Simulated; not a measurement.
# Rb3Pt: a trial structure relaxed, part 2 of 2

Aim: relax Rb3Pt from this start, anti-BiF3 (D0_3) type (Fm-3m, No. 225), and see where it ends.

DFT PBE, scalar-relativistic, plane waves, PAW.

## Step 4: Second relaxation (candidate A)

The input, input.yaml:

```yaml
crystal:
  lattice:
    - [0.0, 4.3122301955, 4.3122301955]
    - [4.3122301955, 0.0, 4.3122301955]
    - [4.3122301955, 4.3122301955, 0.0]
  atoms:
    - { symbol: Rb, position: [0.5, 0.5, 0.5] }
    - { symbol: Rb, position: [0.25, 0.25, 0.25] }
    - { symbol: Rb, position: [0.75, 0.75, 0.75] }
    - { symbol: Pt, position: [0.0, 0.0, 0.0] }
basis:
  ecutwfc: 420
kpoints:
  mp_grid: { grid: [10, 10, 10] }
hamiltonian:
  xc: pbe
scf:
  occupations: { method: gaussian, width: 0.1 }
output:
  forces: true
  stress: true
  eigenvalues: true
  write_density: true
  write_potential: true
  elf: true
  volumetric_format: npy
relax:
  adjacent_minimum: "off"
  f_tol: 0.01
  max_steps: 80
  cell: { stress_tol: 0.05 }
```

Started as:

```sh
dft run input.yaml --threads 1 --pin off --max-ram 2560MiB --backend cpu --events-out ev --progress --plain --runs-dir out
```

The log of the run, cut to the lines that bear on the results:

```text
Warning: RAYON_NUM_THREADS=1 ignored (pool sized by the plan → 1); use --threads N
[...]
Pseudopotentials: kind: paw
Pseudopotential: Rb, paw, valence charge 9, recommended cutoff 420 eV (normal), Rb.paw
Pseudopotential: Pt, paw, valence charge 18, recommended cutoff 420 eV (normal), Pt.paw
Functional definition: PBE
[...]
Crystal: 4 atoms, lattice volume = 160.375 Å³
Basis set: ecut = 420 eV, 3119 PW (Γ), exchange–correlation on 90×90×90 points (8 copies of the dense FFT grid, shifted against one another)
Bands: 27, of which v1, the nominal top of the filled ones, is band 23 counted from 1 (22 counted from 0)
Symmetry: 48 space group operations
Space group: Fm-3m (ITA 225), of the structure as read, at distance tolerance 5.4e-5 Å
k-points: 47 of 1000
[...]
SCF iter   1: F=—  HF=-22324.195698 eV  |F-HF|=—  |Δ(HF+E_count)|=         —  Δρ=3.71e-3  dr2=4.80e-2  ethr=1.77e-3  ⟨swp⟩=6.1  Hψ=5600  notcnv=0
[...]
  atom   3  Rb     0.00000000     0.00000000     0.00000000
  atom   4  Pt     0.00000000     0.00000000    -0.00000000
[...]
--- Stress (GPa, compression-positive) ---
       -0.021893      -0.000000       0.000000
       -0.000000      -0.021893      -0.000000
        0.000000      -0.000000      -0.021893
  P = ⅓ Tr σ = -0.0219 GPa (-0.219 kbar)
--- Band table (eV; the first three rows and the last of 47) ---
[... band rows left out ...]
[...]
--- Relaxed structure (1 steps of the walk, 1 accepted, 1 SCFs on fresh bases) ---
  F+E_penalty+E_count = -22324.18956293 eV   max|allowed force component| = 4.048e-18 eV/Å   (the final SCF, on the basis selected at the relaxed cell)
  cell:  # Å, volume = 160.3747 Å³
    - [0.0, 4.3122301955, 4.3122301955]
    - [4.3122301955, 0.0, 4.3122301955]
    - [4.3122301955, 4.3122301955, 0.0]
  atoms:
    - { symbol: Rb, position: [0.5, 0.5, 0.5] }
    - { symbol: Rb, position: [0.25, 0.25, 0.25] }
    - { symbol: Rb, position: [0.7500000000000001, 0.7500000000000001, 0.7500000000000001] }
    - { symbol: Pt, position: [0.0, 0.0, 0.0] }
```

It took 24 s on 1 thread of Arm Neoverse V2, shared host; peak memory 0.49 GiB.

Step by step:

| step | E - E(step 1) (eV/cell) | largest force component (eV/Å) | pressure (GPa) | volume (Å³) |
| --- | --- | --- | --- | --- |
| 1 | 0.0000 | 0.0000 | -0.02 | 160.37 |
| 2 | 0.0000 | 0.0000 | -0.02 | 160.37 |

Step 1 is the start. Step 2 repeats the geometry before it on a plane-wave basis chosen anew for that cell, so its energy need not be comparable with the rows above.

Lengths and angles in the start's conventional setting:

|  | before | after | change |
| --- | --- | --- | --- |
| a (Å) | 8.624 | 8.624 | 0.0 % |
| b (Å) | 8.624 | 8.624 | 0.0 % |
| c (Å) | 8.624 | 8.624 | 0.0 % |
| volume (Å³/atom) | 40.09 | 40.09 | 0.0 % |
| shortest distance (Å) | 3.735 | 3.735 | 0.0 % |
| space group (0.01 Å) | Fm-3m | Fm-3m | same |

The run keeps the 48 symmetry operations of the start, so it could not have lowered the symmetry.

The maps below are laid out on this run's own conventional cell (a, b, c = 8.624, 8.624, 8.624 Å).

Density in a lattice plane of the grid's cell (edges 8.62 and 8.62 Å, at 0.000 of the third edge), which holds Rb and Pt.

Ten even steps from '0' (0.02 e/Å³) to '9' (12.07 e/Å³):
```
641000000001110000000014
100000000000000000000001
000000000000000000000000
000000000000000000000000
000000000000000000000000
000000000000000000000000
000000000000000000000000
000000000000110000000000
110000000014641000000001
011000000027972000000011
110000000014641000000001
000000000001100000000000
000000000000000000000000
000000000000000000000000
000000000000000000000000
000000000000000000000000
000000000000000000000000
110000000000000000000000
641000000001110000000014
972000000011011000000027
```
Columns run along the first of these edges and rows up along the second, over one cell in 24 and 20 even steps from the bottom left corner. Atoms in the plane (fractional): Rb at (0.00, 0.50), Rb at (0.50, 0.00), Pt at (0.00, 0.00), Pt at (0.50, 0.50).

ELF in the same plane.

Values, 12 rows by 12 columns:
```
0.54 0.38 0.35 0.19 0.08 0.80 0.85 0.80 0.08 0.19 0.35 0.38
0.34 0.35 0.25 0.08 0.04 0.08 0.22 0.08 0.04 0.08 0.25 0.35
0.20 0.19 0.08 0.04 0.08 0.19 0.20 0.19 0.08 0.04 0.08 0.19
0.22 0.08 0.04 0.08 0.25 0.35 0.34 0.35 0.25 0.08 0.04 0.08
0.85 0.80 0.08 0.19 0.35 0.38 0.54 0.38 0.35 0.19 0.08 0.80
0.01 0.85 0.22 0.20 0.34 0.54 0.69 0.54 0.34 0.20 0.22 0.85
0.85 0.80 0.08 0.19 0.35 0.38 0.54 0.38 0.35 0.19 0.08 0.80
0.22 0.08 0.04 0.08 0.25 0.35 0.34 0.35 0.25 0.08 0.04 0.08
0.20 0.19 0.08 0.04 0.08 0.19 0.20 0.19 0.08 0.04 0.08 0.19
0.34 0.35 0.25 0.08 0.04 0.08 0.22 0.08 0.04 0.08 0.25 0.35
0.54 0.38 0.35 0.19 0.08 0.80 0.85 0.80 0.08 0.19 0.35 0.38
0.69 0.54 0.34 0.20 0.22 0.85 0.01 0.85 0.22 0.20 0.34 0.54
```
Columns run along the first of these edges and rows up along the second, over one cell in 12 and 12 even steps from the bottom left corner. Atoms in the plane (fractional): Rb at (0.00, 0.50), Rb at (0.50, 0.00), Pt at (0.00, 0.00), Pt at (0.50, 0.50).

Both are smooth fields of the valence electrons: close to the nuclei they are not physical.

## Step 5: Changing settings: scf.algorithm direct_min

input.yaml: that of step 4 with these lines changed.

```diff
@@ -18,14 +18,6 @@
   occupations: { method: gaussian, width: 0.1 }
+  algorithm: direct_min
 output:
   forces: true
+  eigenvalues: true
   stress: true
-  eigenvalues: true
-  write_density: true
-  write_potential: true
-  elf: true
-  volumetric_format: npy
-relax:
-  adjacent_minimum: "off"
-  f_tol: 0.01
-  max_steps: 80
-  cell: { stress_tol: 0.05 }
```

Started as:

```sh
dft run input.yaml --threads 1 --pin off --max-ram 2560MiB --backend cpu --events-out ev --progress --plain --runs-dir out
```

The log of the run, cut to the lines that bear on the results:

```text
Warning: RAYON_NUM_THREADS=1 ignored (pool sized by the plan → 1); use --threads N
[...]
[... 4 set-up lines as earlier in the session ...]
[...]
Crystal: 4 atoms, lattice volume = 160.375 Å³
Basis set: ecut = 420 eV, 3119 PW (Γ), exchange–correlation on 90×90×90 points (8 copies of the dense FFT grid, shifted against one another)
Bands: 27, of which v1, the nominal top of the filled ones, is band 23 counted from 1 (22 counted from 0)
[... 2 set-up lines as earlier in the session ...]
k-points: 47 of 1000
[...]
SCF iter   1: F=—  HF=-22324.195686 eV  |F-HF|=—  |Δ(HF+E_count)|=         —  Δρ=3.95e-3  dr2=5.54e-2  ethr=1.77e-3  ⟨swp⟩=11.6  Hψ=5632  notcnv=0
[...]
SCF converged after 6 iterations
Stability not checked: this state was not tested for a lower state beside it, because a direct minimisation reached the state, and no test of it is asked (direct_minimisation; see scf.lower_state_search)
Free energy (F): -22324.189563 eV
[...]
E sigma→0 (E₀):  -22324.179874 eV
Entropy (-TS):   -0.019377 eV (-4.844 meV/atom)
Fermi energy:    6.650794 eV
[...]
--- Forces (eV/Å), atoms counted from 1 ---
  atom   1  Rb     0.00000000    -0.00000000     0.00000000
  atom   2  Rb     0.00000000    -0.00000000    -0.00000000
  atom   3  Rb    -0.00000000     0.00000000    -0.00000000
  atom   4  Pt     0.00000000    -0.00000000     0.00000000
[...]
--- Stress (GPa, compression-positive) ---
       -0.021987      -0.000000      -0.000000
       -0.000000      -0.021987       0.000000
        0.000000       0.000000      -0.021987
  P = ⅓ Tr σ = -0.0220 GPa (-0.220 kbar)
--- Band table (eV; the first three rows and the last of 47) ---
[... band rows left out ...]
[...]
```

It took 43 s on 1 thread of Arm Neoverse V2, shared host; peak memory 0.67 GiB.

| run | ending | energy change | pressure (GPa) | gap (eV) | force (eV/Å) | cycles | time |
| --- | --- | --- | --- | --- | --- | --- | --- |
| step 4 | converged | 0 | 0.0 | 0.00 | 0.00 | - | 24 s |
| variant | converged | 0.0 meV/atom | 0.0 | 0.00 | 0.00 | 6 | 43 s |

The changed solver doesn't alter the result here (within 0.5 meV/atom).

## Step 6: What came out

This closing draws on all 2 parts.

Formation energies count from the elements, computed with the same settings in runs not shown here.

Rows marked E are candidates relaxed earlier by the same steps.

```
candidate                                                             start  space group at the end  atoms  volume (Å³/atom)  energy above the lowest (meV/atom)  gap on the mesh (eV)  formation energy (eV/atom)
       E2                            Ni3Sn (D0_19) type (P6_3/mmc, No. 194)                P6_3/mmc      8             51.49                                 0.0                  0.00                      +0.127
        A                            anti-BiF3 (D0_3) type (Fm-3m, No. 225)                   Fm-3m      4             40.09                                94.9                  0.00                      +0.222
       E1  structure listed in a database for this formula (Pm-3m, No. 221)                   Pm-3m      4             40.99                               109.8                  0.00                      +0.237
```

E2 (P6_3/mmc) is lowest, 95 meV/atom under A. The ranking holds among these candidates alone. The lowest formation energy here, +0.13 eV/atom, is positive, so the elements lie lower than the structures tried; another structure of the compound can lie lower. The runs treat Pt without spin-orbit coupling.
